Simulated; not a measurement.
# TiSn2O6: further runs on a relaxed guess, part 2 of 3

This session takes a relaxed cell of TiSn2O6 and sets out to get its elastic tensor, locate the band edges and the effective masses and see how the gap depends on the functional.

DFT PBE, scalar-relativistic, plane waves, PAW. The steps go on from the part before.

## (4) Levels beside the edges

Input file input.yaml:

```yaml
crystal:
  lattice:
    - [7.4231145224, -1.5734446496, -0.0030341661]
    - [7.4231145224, 1.5734446496, -0.0030341661]
    - [-0.1747484567, 0.0, 4.9316661384]
  atoms:
    - { symbol: Ti, position: [0.3433501461, 0.3433501461, 0.97434423] }
    - { symbol: Sn, position: [0.6577532417, 0.6577532417, 0.0198639283] }
    - { symbol: Sn, position: [0.9954713291, 0.9954713291, 0.4971589283] }
    - { symbol: O, position: [0.4330030622, 0.4330030622, 0.6952200499] }
    - { symbol: O, position: [0.7830700196, 0.7830700196, 0.8079253682] }
    - { symbol: O, position: [0.0961717632, 0.0961717632, 0.8096558372] }
    - { symbol: O, position: [0.8994474554, 0.8994474554, 0.1832782958] }
    - { symbol: O, position: [0.2293176997, 0.2293176997, 0.1935645365] }
    - { symbol: O, position: [0.5624152828, 0.5624152828, 0.3189888259] }
basis:
  ecutwfc: 420
kpoints:
  mp_grid: { grid: [10, 10, 6] }
hamiltonian:
  xc: pbe
scf:
  occupations: { method: gaussian, width: 0.02 }
output:
  forces: false
  stress: false
  eigenvalues: true
  eigenstates:
    kpoints:
      - [0.5, 0.5, 0.0]
      - [0.523628507, 0.523628507, -0.000556242]
      - [0.476371493, 0.476371493, 0.000556242]
      - [0.49499157, 0.50500843, 0.0]
      - [0.50500843, 0.49499157, 0.0]
      - [0.499990342, 0.499990342, 0.015697981]
      - [0.500009658, 0.500009658, -0.015697981]
      - [0.513166383, 0.520249373, -0.000393322]
      - [0.486833617, 0.479750627, 0.000393322]
      - [0.516701049, 0.516701049, 0.010706827]
      - [0.483298951, 0.483298951, -0.010706827]
      - [0.496451676, 0.503534665, 0.011100149]
      - [0.503548324, 0.496465335, -0.011100149]
      - [0.510744731, 0.516527967, 0.008742087]
      - [0.489255269, 0.483472033, -0.008742087]
      - [0.0, 0.0, 0.0]
      - [0.023628507, 0.023628507, -0.000556242]
      - [-0.023628507, -0.023628507, 0.000556242]
      - [-0.00500843, 0.00500843, 0.0]
      - [0.00500843, -0.00500843, 0.0]
      - [-9.658e-06, -9.658e-06, 0.015697981]
      - [9.658e-06, 9.658e-06, -0.015697981]
      - [0.013166383, 0.020249373, -0.000393322]
      - [-0.013166383, -0.020249373, 0.000393322]
      - [0.016701049, 0.016701049, 0.010706827]
      - [-0.016701049, -0.016701049, -0.010706827]
      - [-0.003548324, 0.003534665, 0.011100149]
      - [0.003548324, -0.003534665, -0.011100149]
      - [0.010744731, 0.016527967, 0.008742087]
      - [-0.010744731, -0.016527967, -0.008742087]
    e_range: [-3.367006, 3.367006]
checkpoint:
  read: start.run
  write: ck
  compress: false
  write_wavefunctions: false
  write_every: 100000
```

Launch:

```
> dft run input.yaml --threads 4 --pin off --max-ram 8192MiB --backend cpu --events-out ev --progress --plain --runs-dir out
```

What it wrote:

```text
Warning: checkpoint.read: basis.xc_grid differs: saved 2, current 1 (points along each axis for each point of the dense box; where the key is left out runs that use forces, runs that use the stress, dielectric runs by a finite field, finite-displacement phonons, runs of phonons.displacement_patterns under a GGA or a meta-GGA, phonons by method: dfpt, dielectric runs by the response, runs on support functions, runs on PAW files under a meta-GGA or a hybrid on one, runs at kind: all_electron or under a hybrid on a GGA, runs under a text's formulas of a gradient, and runs on PAW files that evaluate rPW86 or Becke's exchange or LYP's correlation can take a finer level, which can go by the root key accuracy; a number is taken as typed: the saved number, typed, holds this deck to the state's level, where the deck is accepted there); the SCF iterates at this deck's level from the saved density; a trajectory continued from that state goes on on another energy surface; basis.xc_grid: 2, typed and accepted, keeps it on the saved one
Warning: RAYON_NUM_THREADS=4 ignored (pool sized by the plan → 4); use --threads N
basis.fft_grid_basis auto: the FFT boxes are laid along the combinations [[1, -1, 0], [0, 1, 0], [0, 0, 1]] of the cell's own vectors, 3.147, 7.588 and 4.935 Å long. The dense box has 24×54×36 points. Along the cell's own vectors, as sized, it would have 54×54×36, 2.25 times as many. Of the 2 symmetry operations that the crystal satisfies within crystal.symmetry.tolerance (time reversal apart; of a slab, those that keep its plane) the dense box along the cell's own vectors carries 2, and the one as laid loses 1 of those. basis.fft_grid_basis: typed keeps the cell's own vectors: state it where this run's energies or levels are differenced outside the engine with another run's, or held beside a run that keeps those vectors.
Engine: dft, aarch64-unknown-linux-gnu
Pseudopotentials: kind: paw
Pseudopotential: Ti, paw, valence charge 12, recommended cutoff 420 eV (normal), Ti.paw
Pseudopotential: Sn, paw, valence charge 14, recommended cutoff 420 eV (normal), Sn.paw
Pseudopotential: O, paw, valence charge 6, recommended cutoff 420 eV (normal), O.paw
Functional definition: PBE
  parameter kappa = 0.804
  parameter beta = 0.06672455060314922
  exchange = pbe_x(kappa = kappa, mu = beta*pi^2/3)
  correlation = pbe_c(beta = beta)
Crystal: 9 atoms, lattice volume = 115.201 Å³
Basis set: ecut = 420 eV, 2245 PW (Γ), FFT grids on a1−a2, a2, a3
Bands: 47, of which v1, the nominal top of the filled ones, is band 38 counted from 1 (37 counted from 0)
Symmetry: 2 space group operations
Space group: Cm (ITA 8), of the structure as read, at distance tolerance 4.9e-5 Å
k-points: 172 of 600 (time reversal used)
Non-local potential: Ti, projectors of the file, l = 0: 3, l = 1: 2, l = 2: 3, l = 3: 1
Non-local potential: Sn, projectors of the file, l = 0: 2, l = 1: 2, l = 2: 2, l = 3: 2
Non-local potential: O, projectors of the file, l = 0: 2, l = 1: 2, l = 2: 1
PAW form: soft (Blöchl's): semilocal exchange-correlation on the pseudo side does not see the compensation charge
PAW one-centre angular grid: Ti, 590 points (default); XC on 64 Gauss nodes
PAW one-centre angular grid: Sn, 590 points (default); XC on 64 Gauss nodes
PAW one-centre angular grid: O, 110 points (default); XC on 64 Gauss nodes
Initial density: read from a saved state, or passed on in memory by an earlier SCF of this step, an earlier step, the calling program or the single point that the run made first
Initial wavefunctions: pseudopotential atomic-orbital guess
Functional: x = pbe(κ = 0.804, μ = 0.2195149727645171), c = pbe(β = 0.06672455060314922)
iter 1 solved again at ethr=6.33e-8 eV; its pass at ethr=3.10e-3 eV (dr2=4.81e-5 eV) is discarded
SCF iter   1: F=—  HF=-17956.044924 eV  |F-HF|=—  |Δ(HF+E_count)|=         —  Δρ=7.60e-6  dr2=4.98e-8  ethr=6.33e-8  ⟨swp⟩=4.0  Hψ=58678  notcnv=0
preconditioner: auto → Resta (q_TF=auto, 2.546 Å⁻¹)  ε∞=4.4  [insulator: Δε(μ)=1.867 eV  Ē_g=15.501 eV  σ=0.020 eV  W_gap=1.00  n_scr=32 (ndim 8)  ℏωp=28.5 eV  f_vac=0.102  D(μ)=0.00/eV (n_scr^D=0)  ε∞_Penn≈4.4]
SCF iter   2: F=-17956.044924 eV  HF=-17956.044924 eV  |F-HF|=2.32e-8  |Δ(HF+E_count)|=   6.97e-8  Δρ=4.49e-6  dr2=1.96e-8  ethr=6.55e-11  ⟨swp⟩=6.7  Hψ=25870  notcnv=0
SCF 1 converged in 2 iterations: F = -17956.044924 eV  dr2 = 1.96e-8
NSCF: frozen V_eff on 30 k-points
SCF converged after 2 iterations
Free energy (F): -17956.044924 eV
Harris-Foulkes:  -17956.044924 eV  (|F-HF|=2.32e-8)
Internal energy: -17956.044924 eV  (E = F + TS)
E sigma→0 (E₀):  -17956.044924 eV
Fermi energy:    8.390491 eV
--- Per-component energies (eV) ---
  E_band       = -440.970856
  E_kinetic    = 1698.650714
  E_local      = -5282.898488  (includes V_loc(G=0)·N_el)
  E_nonlocal   = 231.948403
  E_hartree    = 2454.961927
  E_xc         = -1299.343494
  E_vxc        = -873.164155  (∫ρ·V_xc dr)
  E_paw        = -10288.147569  (= ΣΔE_a)
  E_vpaw       = -1125.445815  (= ΣTr[D̂ρ^β])
  E_aug_tail   = 0.014885  (compensation charges beyond the density's cutoff)
  E_ewald      = -5471.231303
  E_smearing   = -0.000000  (= −TS)
  E_closure    = -0.000000  (closes the sum)
  Σ components = -17956.044924   (vs F -17956.044924, Δ=0.00e0)
--- Band table (eV; the first three rows and the last of 172) ---
  k-point 0: bands = ["-49.1498", "-25.4036", "-25.3693", "-25.2461", "-13.3871", "-13.0271", "-12.6673", "-12.6539", "-12.5256", "-12.5198", "-12.5047", "-12.4534", "-12.4503", "-12.3664", "-10.9440", "-9.7500", "-9.6141", "-9.1643", "-8.6737", "-7.8237", "0.3671", "2.0388", "3.4548", "3.6548", "3.9868", "4.5550", "4.5806", "4.6918", "5.1064", "5.2877", "6.0530", "6.0815", "6.2583", "6.5910", "6.7507", "6.8268", "7.1391", "7.3377", "9.3240", "10.5606", "10.5744", "11.0764", "12.8992", "13.1830", "13.6805", "14.1812", "14.6735"]
  k-point 1: bands = ["-49.1498", "-25.4035", "-25.3696", "-25.2461", "-13.3717", "-13.0564", "-12.6690", "-12.6540", "-12.5301", "-12.5200", "-12.5030", "-12.4533", "-12.4510", "-12.3664", "-10.8555", "-9.7343", "-9.6431", "-9.1813", "-8.6910", "-7.8853", "0.5166", "1.9948", "3.4140", "3.6911", "4.0151", "4.4823", "4.5580", "4.9014", "5.0952", "5.2342", "6.0558", "6.0760", "6.2348", "6.4044", "6.7376", "6.8215", "7.0072", "7.2377", "9.6475", "10.5681", "10.5875", "11.1419", "12.7014", "13.2178", "13.6793", "14.2921", "14.7817"]
  k-point 2: bands = ["-49.1498", "-25.4034", "-25.3700", "-25.2461", "-13.3291", "-13.1268", "-12.6721", "-12.6542", "-12.5373", "-12.5205", "-12.4991", "-12.4529", "-12.4528", "-12.3664", "-10.6180", "-9.9484", "-9.5030", "-9.2107", "-8.7373", "-8.0154", "0.8710", "1.8843", "3.2621", "3.7913", "4.0706", "4.5100", "4.5822", "4.9216", "5.0517", "5.4170", "5.8014", "6.0594", "6.1995", "6.2319", "6.6064", "6.8100", "6.8701", "7.1093", "10.1421", "10.5556", "10.6727", "11.3316", "12.3132", "13.1902", "13.6770", "14.6128", "14.9698"]
  k-point 171: bands = ["-49.1498", "-25.4034", "-25.3703", "-25.2461", "-13.2937", "-13.1777", "-12.6745", "-12.6543", "-12.5383", "-12.5208", "-12.4967", "-12.4553", "-12.4527", "-12.3663", "-10.2563", "-10.1252", "-9.7520", "-9.2735", "-8.4858", "-8.1516", "1.2648", "1.5375", "3.0377", "4.1027", "4.1864", "4.5342", "4.6374", "4.9543", "4.9575", "5.2462", "5.8832", "6.0536", "6.2228", "6.2365", "6.4042", "6.6669", "6.7697", "7.1579", "10.3772", "10.5535", "10.9586", "11.1007", "11.9950", "13.6444", "13.6756", "14.6731", "14.9166"]
```

It took 19 s on 4 threads of Arm Neoverse V2, shared host; peak memory 0.87 GiB.

The search puts the valence top at k = (0.500, 0.500, 0.000) and the conduction bottom at (0.000, 0.000, 0.000), 1.87 eV apart.

Effective masses from the curvature, by central differences over 0.02 1/Å, in electron masses along Cartesian directions (n/a: flat, of the wrong sign, or not an extremum):

```csv
carrier,band,x,y,z,[110],[101],[011],[111]
hole,38,2.50,7.61,2.49,3.68,3.53,3.67,4.17
electron,39,0.31,0.37,0.44,0.34,0.39,0.40,0.39
```

Spin-orbit coupling is left out. 

(Part 2 of 3 ends here.)
